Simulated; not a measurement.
**CrAuS2 under changes of volume**

One of the cells (18.783 Å³/atom); the others are scaled copies at fixed shape and fractional positions:

```xyz
4
Lattice="1.7411 1.0053 7.1543 -1.7411 1.0053 7.1543 0.0000 -2.0105 7.1543" Properties=species:S:1:pos:R:3 pbc="T T T"
Au    0.0000    0.0000    3.5908
Cr    0.0000    0.0000   14.3101
S     0.0000    0.0000    5.8959
S     0.0000    0.0000    1.2813
```

```yaml
Program: an electronic-structure code
Functional: PBE
Potentials_or_basis: built-in PAW
Cutoff: "420 eV (not typed: the program's choice for these potentials)"
k_mesh: 9 × 9 × 9
Occupations: fermi-dirac, width 0.05 eV
Spin: collinear spin, ferromagnetic start
Starting_moments: "[0.0, 3.0, 0.0, 0.0] μB"
```

```tsv
volume (Å³/atom)	energy over the lowest point (meV/atom)	pressure (GPa)	gap on the mesh (eV)	largest force (eV/Å)
17.656	43.47	9.6	0.16	0.140
18.032	24.10	6.9	0.24	0.136
18.408	10.82	4.5	0.30	0.133
18.783	2.98	2.3	0.36	0.129
19.159	0.00	0.3	0.41	0.125
19.535	?	?	?	?
19.910	6.62	-3.0	0.51	0.133
```

Task: What does the run at 19.535 Å³/atom give?

Result: Energy over the lowest point 1.37 meV/atom; pressure -1.4 GPa; gap on the mesh 0.46 eV; largest force 0.122 eV/Å.

Worked out: A Birch-Murnaghan fit of order 3 (a polynomial in V^(-2/3)) to the other rows has its minimum at 19.22 Å³/atom with B0 = V·E''(V) = 93 GPa and B' = 4.7 at fixed shape and positions, which overstates the stiffness. It gives 1.37 meV/atom at 19.535 Å³/atom, against the run's 1.37, and -dE/dV = -1.4 GPa, against -1.4. A parabola through the other rows of the gap, of slope 2.45 eV per unit of ln V there, gives 0.46 eV, against the run's 0.46.

Energies are extrapolated to zero smearing.

Caveats: odd divisions of the mesh miss points on the zone boundary, where band edges often lie, so the gap on the mesh can be too wide; spin-orbit coupling is left out, which moves the levels of the heavy elements; a cell with one magnetic atom can't hold antiferromagnetic order, which such compounds often take.

A mesh can miss the band edges.

Time and hardware: 7 timed runs behind this (PBE single point; inputs of 4 atoms) took 24 to 40 s of wall time each (median 28 s), on 2 threads of Arm Neoverse V1. Launch command: `dft run input.yaml --threads 2 --pin off --max-ram 5120MiB --backend cpu --events-out ev --progress --plain --runs-dir out`. The hosts were shared, so the times are rough. The program was a development build.
